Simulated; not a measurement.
# Co3Si4Ru: properties of a relaxed candidate

Aim: for this structure of Co3Si4Ru, compute bands, density of states and charges and fit an equation of state.

Computed with an electronic-structure code (DFT PBE, scalar-relativistic, plane waves, PAW, unless a step's input says otherwise).

1 further run of the same task is left out (it didn't finish).

### 1 The structure to begin with

It takes space group P4/mmm (No. 123, tetragonal). The conventional cell has a = 2.864 Å, b = 2.864 Å, c = 11.000 Å, α = 90.00°, β = 90.00°, γ = 90.00°. Co (site symmetry 4mm) has 8 Si at 2.42 to 2.43 Å and 1 Co at 2.68 Å as nearest neighbours. Co (site symmetry 4/mmm) is surrounded by 8 Si at 2.43 Å and 2 Co at 2.68 Å. Si (site symmetry 4mm) is surrounded by 4 Co at 2.42 Å and 4 Ru at 2.52 Å and 1 Si at 2.66 Å. Si (site symmetry 4mm) has 8 Co at 2.43 Å and 2 Si at 2.66 to 2.68 Å as nearest neighbours. Around Ru (site symmetry 4/mmm) lie 8 Si at 2.52 Å and 2 Co at 2.82 Å and 4 Ru at 2.86 Å.

As a file:

```cif
data_structure
_symmetry_space_group_name_H-M 'P 1'
_symmetry_Int_Tables_number 1
_cell_length_a 2.8636
_cell_length_b 2.8636
_cell_length_c 11.0003
_cell_angle_alpha 90.000
_cell_angle_beta 90.000
_cell_angle_gamma 90.000
_cell_volume 90.20
loop_
_atom_site_label
_atom_site_type_symbol
_atom_site_fract_x
_atom_site_fract_y
_atom_site_fract_z
_atom_site_occupancy
Co1 Co 0.00000 0.00000 0.74377 1
Co2 Co 0.00000 0.00000 0.25623 1
Co3 Co 0.00000 0.00000 0.50000 1
Si1 Si 0.50000 0.50000 0.86378 1
Si2 Si 0.50000 0.50000 0.13622 1
Si3 Si 0.50000 0.50000 0.37825 1
Si4 Si 0.50000 0.50000 0.62175 1
Ru1 Ru 0.00000 0.00000 0.00000 1
```

It is the end of an earlier relaxation with the same method, from a generated guess; it needn't be the stable form of this composition. At a tolerance of 0.05 Å it has space group P4/mmm (No. 123); it has 11.28 Å³/atom, an uncorrected energy of -0.44 eV/atom over the elements.

### 2 Static run: bands, density of states and charges

The input, input.yaml:

```yaml
crystal:
  lattice:
    - [2.8635682311, 0.0, 0.0]
    - [0.0, 2.8635682311, 0.0]
    - [0.0, 0.0, 11.0003290467]
  atoms:
    - { symbol: Co, position: [0.0, 0.0, 0.7437680591], spin: -0.35 }
    - { symbol: Co, position: [0.0, 0.0, 0.2562319409], spin: -0.35 }
    - { symbol: Co, position: [0.0, 0.0, 0.5], spin: -0.58 }
    - { symbol: Si, position: [0.5, 0.5, 0.8637801472] }
    - { symbol: Si, position: [0.5, 0.5, 0.1362198528] }
    - { symbol: Si, position: [0.5, 0.5, 0.378245554] }
    - { symbol: Si, position: [0.5, 0.5, 0.621754446] }
    - { symbol: Ru, position: [0.0, 0.0, 0.0] }
basis:
  ecutwfc: 420
kpoints:
  mp_grid: { grid: [14, 14, 4] }
  band_path:
    path:
      - [[0.0, 0.0, 0.0], [0.0, 0.5, 0.0], [0.5, 0.5, 0.0], [0.0, 0.0, 0.0], [0.0, 0.0, 0.5], [0.0, 0.5, 0.5], [0.5, 0.5, 0.5], [0.0, 0.0, 0.5]]
      - [[0.0, 0.5, 0.0], [0.0, 0.5, 0.5]]
      - [[0.5, 0.5, 0.0], [0.5, 0.5, 0.5]]
    npoints: 14
hamiltonian:
  xc: pbe
scf:
  occupations: { method: gaussian, width: 0.1 }
  n_extra_bands: 20
output:
  forces: true
  stress: true
  eigenvalues: true
  populations: true
  dos: { projected: true, de: 0.02, nscf_kmesh: { grid: [17, 17, 5] } }
  bader: true
  write_density: true
  write_potential: true
  elf: true
  volumetric_format: npy
magnetization:
  spin_polarized: true
checkpoint:
  read: start.run
  write: ck
  compress: false
  write_wavefunctions: false
  write_every: 100000
```

The run is started by

```
dft run input.yaml --threads 1 --pin off --max-ram 2560MiB --backend cpu --events-out ev --progress --plain --runs-dir out
```

Standard output:

```text
Warning: checkpoint.read: spin seed differs: saved 298404344e08…, current d4176181180a…; the loaded state replaces the seed-built initial guess (but the starting_ns of a DFT+U solve that opens without the state's occupation matrices), so the run may converge into the producing seed's basin, or, where the symmetry group that follows from this deck's starting moments and starting_ns does not hold the saved magnetisation, lose that magnetisation at its first build. Where atoms have moved since the state was saved, this difference can also decide whether moments are moved with them. A self-consistent run of this deck without the state starts from its starting moments and, under a DFT+U term, its starting_ns
Warning: RAYON_NUM_THREADS=1 ignored (pool sized by the plan → 1); use --threads N
scf.n_extra_bands = 20 over 42 filled bands (N_el = 83.0): the run solves 62 bands
Engine: dft, aarch64-unknown-linux-gnu
Pseudopotentials: kind: paw
Pseudopotential: Co, paw, valence charge 17, recommended cutoff 420 eV (normal), Co.paw
Pseudopotential: Si, paw, valence charge 4, recommended cutoff 420 eV (normal), Si.paw
Pseudopotential: Ru, paw, valence charge 16, recommended cutoff 420 eV (normal), Ru.paw
Functional definition: PBE
  parameter kappa = 0.804
  parameter beta = 0.06672455060314922
  exchange = pbe_x(kappa = kappa, mu = beta*pi^2/3)
  correlation = pbe_c(beta = beta)
Crystal: 8 atoms, lattice volume = 90.203 Å³
Basis set: ecut = 420 eV, 1769 PW (Γ), exchange–correlation on 40×40×150 points (8 copies of the dense FFT grid, shifted against one another)
Bands: 62, of which v1, the nominal top of the filled ones, is band 42 counted from 1 (41 counted from 0)
Symmetry: 16 space group operations
Space group: P4/mmm (ITA 123), of the structure as read, at distance tolerance 4.5e-5 Å
Magnetic group: BNS 123.339 (UNI 999), of the structure as read, at distance tolerance 4.5e-5 Å
k-points: 108 of 784
Non-local potential: Co, projectors of the file, l = 0: 3, l = 1: 2, l = 2: 3, l = 3: 1
Non-local potential: Si, projectors of the file, l = 0: 2, l = 1: 2, l = 2: 2
Non-local potential: Ru, projectors of the file, l = 0: 3, l = 1: 2, l = 2: 2, l = 3: 1
PAW form: soft (Blöchl's): semilocal exchange-correlation on the pseudo side does not see the compensation charge
PAW one-centre angular grid: Co, 590 points (default); XC on 64 Gauss nodes
PAW one-centre angular grid: Si, 110 points (default); XC on 64 Gauss nodes
PAW one-centre angular grid: Ru, 590 points (default); XC on 64 Gauss nodes
Initial density: read from a saved state, or passed on in memory by an earlier SCF of this step, an earlier step, the calling program or the single point that the run made first
Stability of the state it starts from, as read at its close in the collinear treatment: not read negative (Ritz values of 1 − χ₀K, real part plus size of imaginary part, from 0.76 to 1.1, by its mixing steps under the symmetry group of the SCF that read it); its run was given moments
Starting moments: Σ|m| = 1.28 μB on 3 of 8 sites; this step starts from the density that it was given
Initial wavefunctions: pseudopotential atomic-orbital guess
Functional: x = pbe(κ = 0.804, μ = 0.2195149727645171), c = pbe(β = 0.06672455060314922)
iter 1 solved again at ethr=9.73e-7 eV; its pass at ethr=3.10e-3 eV (dr2=8.07e-4 eV) is discarded
SCF iter   1: F=—  HF=-23803.896366 eV  |F-HF|=—  |Δ(HF+E_count)|=         —  Δρ=3.43e-7 (↑3.43e-7 ↓3.12e-7)  dr2=3.48e-10  dr2_m=1.45e-11  M=-1.146 μB ∫|m|=1.265 μB  β_m=0.30  ethr=9.73e-7  ⟨swp⟩=3.3  Hψ=87392  notcnv=0
eigensolver tolerance schedule: the retry pair's looser diagonalisation over-reported the residual by 2321266.99 of it (diagonalisation noise at an unbounded share of the residual, at the tolerance the schedule requests for it); recorded, not acted on — ethr = c·dr2/N_el stays at c = 1.0e-1
preconditioner: auto → Kerker (q_TF=auto, 2.691 Å⁻¹)  [metal: Δε(μ)=0.006 eV  Ē_g=9.946 eV  σ=0.100 eV  W_gap=0.03  n_scr=28 (ndim 8)  ℏωp=27.9 eV  f_vac=0.000  D(μ)=5.85/eV (n_scr^D=66)]
spin=Collinear: Kerker preconditioning applied to the charge; magnetization (m = ρ↑ − ρ↓) channel mixes plain (no charge-response kernel on spin).
SCF iter   2: F=—  HF=-23803.896363 eV  |F-HF|=—  |Δ(HF+E_count)|=   3.74e-6  Δρ=5.64e-7 (↑5.64e-7 ↓2.91e-7)  dr2=6.33e-10  dr2_m=2.34e-11  M=-1.146 μB ∫|m|=1.265 μB  β_m=0.30  ethr=1.00e-12  ⟨swp⟩=11.5  Hψ=84947  notcnv=0
SCF iter   3: F=-23803.896363 eV  HF=-23803.896363 eV  |F-HF|=2.33e-10  |Δ(HF+E_count)|=  2.18e-11  Δρ=3.53e-7 (↑3.53e-7 ↓1.67e-7)  dr2=2.58e-10  dr2_m=8.29e-12  M=-1.146 μB ∫|m|=1.265 μB  ethr=1.00e-12  ⟨swp⟩=4.0  Hψ=49376  notcnv=0
SCF 1 converged in 3 iterations: F = -23803.896363 eV  dr2 = 2.58e-10
NSCF: frozen V_eff on 129 k-points
NSCF: frozen V_eff on 135 k-points
SCF converged after 3 iterations
Magnetization: -1.1465 μB (40.9268 up, 42.0732 down)
Absolute magnetization: 1.2657 μB (∫|ρ↑−ρ↓|, with the PAW one-centre terms)
Spin contamination: 0.0268 ħ² per cell (⟨S²⟩ above its minimum at these occupations)
Per-site moments (μB) at R_I (Å): [(-0.3226786586748478, 0.9970959375397606), (-0.3226786586748478, 0.9970959375397608), (-0.5244997589739315, 1.0014358577948543), (-0.0007084342335696068, 0.9970959375397606), (-0.0007084342335695485, 0.9970959375397608), (-0.003813430043680144, 1.0014358577948546), (-0.003813430043680057, 1.0014358577948543), (-0.00789065264717315, 1.03909097810323)]
Free energy (F): -23803.896363 eV
Harris-Foulkes:  -23803.896363 eV  (|F-HF|=2.33e-10)
Internal energy: -23803.867096 eV  (E = F + TS)
E sigma→0 (E₀):  -23803.881729 eV
Entropy (-TS):   -0.029266 eV (-3.658 meV/atom)
Fermi energy:    17.811630 eV
--- Per-component energies (eV) ---
  E_band       = -759.852870
  E_kinetic    = 2070.486711
  E_local      = -12319.686268  (includes V_loc(G=0)·N_el)
  E_nonlocal   = 1812.658462
  E_hartree    = 5224.316439
  E_xc         = -899.906081
  E_vxc        = -1057.909869  (∫ρ·V_xc dr)
  E_paw        = -10066.004899  (= ΣΔE_a)
  E_vpaw       = -1714.034232  (= ΣTr[D̂ρ^β])
  E_aug_tail   = -0.000053  (compensation charges beyond the density's cutoff)
  E_ewald      = -9625.731407
  E_smearing   = -0.029266  (= −TS)
  E_closure    = 0.000000  (closes the sum)
  Σ components = -23803.896363   (vs F -23803.896363, Δ=0.00e0)
--- Forces (eV/Å), atoms counted from 1 ---
  atom   1  Co     0.00000000     0.00000000     0.00006089
  atom   2  Co     0.00000000     0.00000000    -0.00006089
  atom   3  Co     0.00000000     0.00000000     0.00000000
  atom   4  Si     0.00000000     0.00000000    -0.00393182
  atom   5  Si     0.00000000     0.00000000     0.00393182
  atom   6  Si     0.00000000     0.00000000    -0.00131886
  atom   7  Si     0.00000000     0.00000000     0.00131886
  atom   8  Ru     0.00000000    -0.00000000     0.00000000
  max |Σ_I F_I| component: 2.17e-19 eV/Å
--- Stress (GPa, compression-positive) ---
       -0.017006       0.000000       0.000000
        0.000000      -0.017006       0.000000
        0.000000       0.000000      -0.048039
  P = ⅓ Tr σ = -0.0274 GPa (-0.274 kbar)
--- Band table (eV; the first three rows and the last of 216) ---
  k-point 0 ↑: bands = ["-77.0555", "-77.0554", "-76.9795", "-55.0956", "-40.3994", "-40.3901", "-40.3661", "-40.3661", "-40.3660", "-40.3660", "-40.2996", "-40.2996", "-40.2902", "-25.2231", "-24.9894", "-24.9894", "3.8931", "5.0293", "5.3737", "8.1328", "9.3313", "12.4988", "12.9781", "13.2374", "14.1776", "14.4745", "14.7101", "14.9999", "14.9999", "15.1599", "15.6983", "15.6983", "15.8331", "15.8331", "16.5645", "16.6306", "16.7248", "16.7953", "16.7953", "17.3007", "18.1412", "18.3032", "18.9123", "20.1802", "20.1802", "21.6895", "22.1943", "22.1943", "22.3943", "22.3943", "24.0223", "24.8768", "25.1718", "25.7217", "25.9650", "26.0119", "26.0119", "26.8857", "26.8857", "27.0638", "28.4931", "29.4238"]
  k-point 1 ↑: bands = ["-77.0555", "-77.0554", "-76.9795", "-55.0956", "-40.3994", "-40.3901", "-40.3661", "-40.3661", "-40.3660", "-40.3660", "-40.2996", "-40.2996", "-40.2902", "-25.2231", "-24.9894", "-24.9894", "3.9616", "4.6530", "5.8931", "7.5514", "9.9772", "11.9809", "12.9787", "13.3853", "14.2376", "14.4469", "14.7561", "15.0286", "15.0286", "15.1406", "15.5008", "15.5008", "16.0912", "16.0912", "16.5674", "16.6253", "16.6876", "16.6876", "16.7273", "17.3006", "18.1057", "18.3267", "19.2076", "20.3471", "20.3471", "21.2804", "21.5020", "21.5020", "23.1938", "23.1938", "24.0400", "24.8290", "25.2028", "25.2103", "25.2103", "25.8679", "25.9640", "27.1369", "27.7710", "27.7710", "28.3884", "29.4376"]
  k-point 2 ↑: bands = ["-77.0555", "-77.0554", "-76.9795", "-55.0956", "-40.3993", "-40.3902", "-40.3661", "-40.3661", "-40.3660", "-40.3660", "-40.2996", "-40.2996", "-40.2902", "-25.2231", "-24.9894", "-24.9894", "4.0830", "4.3866", "6.5527", "6.8147", "10.8823", "11.1376", "12.9792", "13.4573", "14.2920", "14.4250", "14.7998", "15.0678", "15.0678", "15.1178", "15.3855", "15.3855", "16.3890", "16.3890", "16.4483", "16.4483", "16.5708", "16.6196", "16.7297", "17.3004", "18.1049", "18.3132", "19.6600", "20.6875", "20.6875", "20.7342", "20.9673", "20.9673", "24.0590", "24.1582", "24.1582", "24.1826", "24.1826", "24.7858", "25.2280", "25.9629", "25.9849", "27.2291", "28.2695", "29.0365", "29.0365", "29.0891"]
  k-point 107 ↓: bands = ["-77.5990", "-77.4342", "-77.4341", "-55.0470", "-40.9600", "-40.9193", "-40.9193", "-40.7818", "-40.7770", "-40.7658", "-40.7658", "-40.7657", "-40.7657", "-25.2793", "-25.2793", "-25.1603", "8.9357", "9.3705", "10.8017", "11.1863", "11.2396", "11.2396", "12.1877", "12.1877", "12.3639", "12.3639", "12.8163", "12.8163", "13.8835", "14.0833", "15.9910", "15.9910", "16.2630", "16.2630", "16.2961", "16.4325", "16.5555", "16.8104", "16.9668", "16.9966", "16.9998", "18.2358", "18.2358", "18.7941", "18.8123", "18.8123", "18.8230", "19.1208", "19.2918", "19.3804", "19.6350", "20.8817", "21.6966", "22.9654", "23.1781", "23.1781", "23.7365", "24.0118", "24.0118", "25.6929", "28.4196", "28.9740"]
--- Löwdin populations: 8 sites ---
  site symbol       q [e]    m [muB]
     0     Co     16.6504    -0.3079
     1     Co     16.6504    -0.3079
     2     Co     16.6425    -0.5005
     3     Si      3.9226    -0.0073
     4     Si      3.9226    -0.0073
     5     Si      4.0676    -0.0297
     6     Si      4.0676    -0.0297
     7     Ru     16.0648    -0.0063
  spilling = 0.012186 (of n_electrons = 83.000000)
--- Bader charges: 8 sites ---
  site symbol  charge [e]  shift [e]    m [muB]
     0     Co     -0.3812     0.0009    -0.3175
     1     Co     -0.3812     0.0009    -0.3175
     2     Co     -0.3693     0.0007    -0.5160
     3     Si      0.5613     0.0019     0.0025
     4     Si      0.5613     0.0019     0.0025
     5     Si      0.3677     0.0006     0.0028
     6     Si      0.3677     0.0006     0.0028
     7     Ru     -0.7262     0.0023    -0.0062
  estimated error of the sums over rays = 5.8e-4 e
```

Wall time 3.9 min (1 thread of Arm Neoverse V2, shared host); peak memory 0.98 GiB.

start.run is the saved state of the run that this one goes on from.

Site by site:

```csv
atom,moment in the atom's sphere (μB),Löwdin electrons,Bader charge (e),Bader volume (Å³)
Co1,-0.32,16.65,-0.38,11.0
Co2,-0.32,16.65,-0.38,11.0
Co3,-0.52,16.64,-0.37,11.1
Si4,0.00,3.92,+0.56,10.2
Si5,0.00,3.92,+0.56,10.2
Si6,0.00,4.07,+0.37,10.9
Si7,0.00,4.07,+0.37,10.9
Ru8,-0.01,16.06,-0.73,14.9
```

The Löwdin counts miss 1.01 of the 83 electrons, which the atomic orbitals do not span, so they are no charges.

bands.tsv at the labelled points (eV, zero at the Fermi level; the bands nearest the Fermi level):

| point | band 40 up | band 41 dn | band 42 dn | band 41 up | band 42 up | band 43 dn | band 43 up | band 44 dn |
| --- | --- | --- | --- | --- | --- | --- | --- | --- |
| Γ | -0.51 | -0.14 | 0.00 | 0.33 | 0.49 | 0.93 | 1.10 | 2.36 |
| X | -0.83 | -0.86 | -0.69 | -0.19 | -0.18 | -0.66 | -0.06 | 0.97 |
| M | -0.33 | -0.53 | -0.53 | -0.22 | 0.05 | 0.23 | 0.35 | 0.63 |
| Γ | -0.51 | -0.14 | 0.00 | 0.33 | 0.49 | 0.93 | 1.10 | 2.36 |
| Z | -0.51 | -0.33 | 0.18 | 0.29 | 0.50 | 1.68 | 1.85 | 2.86 |
| R | -1.02 | -0.87 | -0.68 | -0.19 | -0.19 | -0.68 | -0.06 | 1.03 |
| A | -0.33 | -0.81 | 0.42 | -0.22 | 0.45 | 0.42 | 0.45 | 0.98 |
| Z | -0.51 | -0.33 | 0.18 | 0.29 | 0.50 | 1.68 | 1.85 | 2.86 |
| X | -0.83 | -0.86 | -0.69 | -0.19 | -0.18 | -0.66 | -0.06 | 0.97 |
| R | -1.02 | -0.87 | -0.68 | -0.19 | -0.19 | -0.68 | -0.06 | 1.03 |
| M | -0.33 | -0.53 | -0.53 | -0.22 | 0.05 | 0.23 | 0.35 | 0.63 |
| A | -0.33 | -0.81 | 0.42 | -0.22 | 0.45 | 0.42 | 0.45 | 0.98 |

States per cell in windows of 1 eV, from dos.tsv and pdos.tsv (zero at the Fermi level):

```csv
from,to,total,Co 3d,Si 3s,Si 3p,Ru 4d
-8,-7,1.43,0.20,0.25,0.69,0.15
-7,-6,2.66,0.34,0.17,1.44,0.45
-6,-5,4.56,1.12,0.20,2.27,0.73
-5,-4,4.94,1.62,0.08,1.99,1.10
-4,-3,4.17,2.38,0.02,0.66,0.89
-3,-2,11.41,7.96,0.06,0.90,1.92
-2,-1,10.12,7.45,0.10,0.58,1.56
-1,0,4.16,2.89,0.19,0.51,0.35
0,1,3.82,1.89,0.36,0.85,0.49
1,2,3.48,0.98,0.68,0.91,0.59
2,3,3.81,0.84,0.82,1.12,0.27
3,4,3.60,0.52,0.46,1.48,0.26
4,5,3.76,0.44,0.23,1.81,0.22
5,6,3.42,0.28,0.11,1.65,0.15
```

A further 40 or so states lie below the table's range.

Density in a lattice plane of the grid's cell (edges 2.86 and 11.00 Å, at 0.000 of the third edge), which holds Co and Ru.

Values in e/Å³, 12 rows by 6 columns:
```
 1.09  0.68  0.34  0.28  0.34  0.68
 0.50  0.38  0.28  0.26  0.28  0.38
54.44  9.54  0.51  0.26  0.51  9.54
 0.96  0.55  0.30  0.26  0.30  0.55
 0.69  0.45  0.29  0.26  0.29  0.45
57.03  9.86  0.51  0.26  0.51  9.86
 0.69  0.45  0.29  0.26  0.29  0.45
 0.96  0.55  0.30  0.26  0.30  0.55
54.44  9.54  0.51  0.26  0.51  9.54
 0.50  0.38  0.28  0.26  0.28  0.38
 1.09  0.68  0.34  0.28  0.34  0.68
10.11  6.53  0.79  0.33  0.79  6.53
```
Columns run along the first of these edges and rows up along the second, over one cell in 6 and 12 even steps from the bottom left corner. Atoms in the plane (fractional): Co at (0.00, 0.74), Co at (0.00, 0.26), Co at (0.00, 0.50), Ru at (0.00, 0.00).

ELF in the same plane.

Ten even steps from ' ' (0.14) to '@' (0.98):
```
++==  ::  ==
  ..::::::..
....::::::..
::..  ::  ..
@@++  ..  ++
++::  ::  ::
  ..::::::..
  ..::::::..
==..  ::  ..
@@++  ..  ++
==..  ::  ..
  ..::::::..
  ..::::::..
++::  ::  ::
@@++  ..  ++
::..  ::  ..
....::::::..
  ..::::::..
++==  ::  ==
  ++......++
```
Columns run along the first of these edges and rows up along the second, over one cell in 6 and 20 even steps from the bottom left corner. Atoms in the plane (fractional): Co at (0.00, 0.74), Co at (0.00, 0.26), Co at (0.00, 0.50), Ru at (0.00, 0.00).

Both are smooth fields of the valence electrons: close to the nuclei they are not physical.

Spin density (up less down) in a lattice plane of the grid's cell (edges 2.86 and 11.00 Å, at 0.000 of the third edge), which holds Co and Ru.

Ten even steps from ' ' (-2.29 e/Å³) to '@' (0.01 e/Å³):
```
@@@@@@@@@@@@
@@@@@@@@@@@@
@@@@@@@@@@@@
@@@@@@@@@@@@
==%%@@@@@@%%
%%@@@@@@@@@@
@@@@@@@@@@@@
@@@@@@@@@@@@
%%@@@@@@@@@@
  ##@@@@@@##
%%@@@@@@@@@@
@@@@@@@@@@@@
@@@@@@@@@@@@
%%@@@@@@@@@@
==%%@@@@@@%%
@@@@@@@@@@@@
@@@@@@@@@@@@
@@@@@@@@@@@@
@@@@@@@@@@@@
@@@@@@@@@@@@
```
Columns run along the first of these edges and rows up along the second, over one cell in 6 and 20 even steps from the bottom left corner. Atoms in the plane (fractional): Co at (0.00, 0.74), Co at (0.00, 0.26), Co at (0.00, 0.50), Ru at (0.00, 0.00).

Maxima of ELF outside the ion cores: 0.65 on the Si–Ru line, 0.8 Å from Si; 0.64 on the Si–Co line, 0.9 Å from Si.

(Part 1 of 4 ends here.)
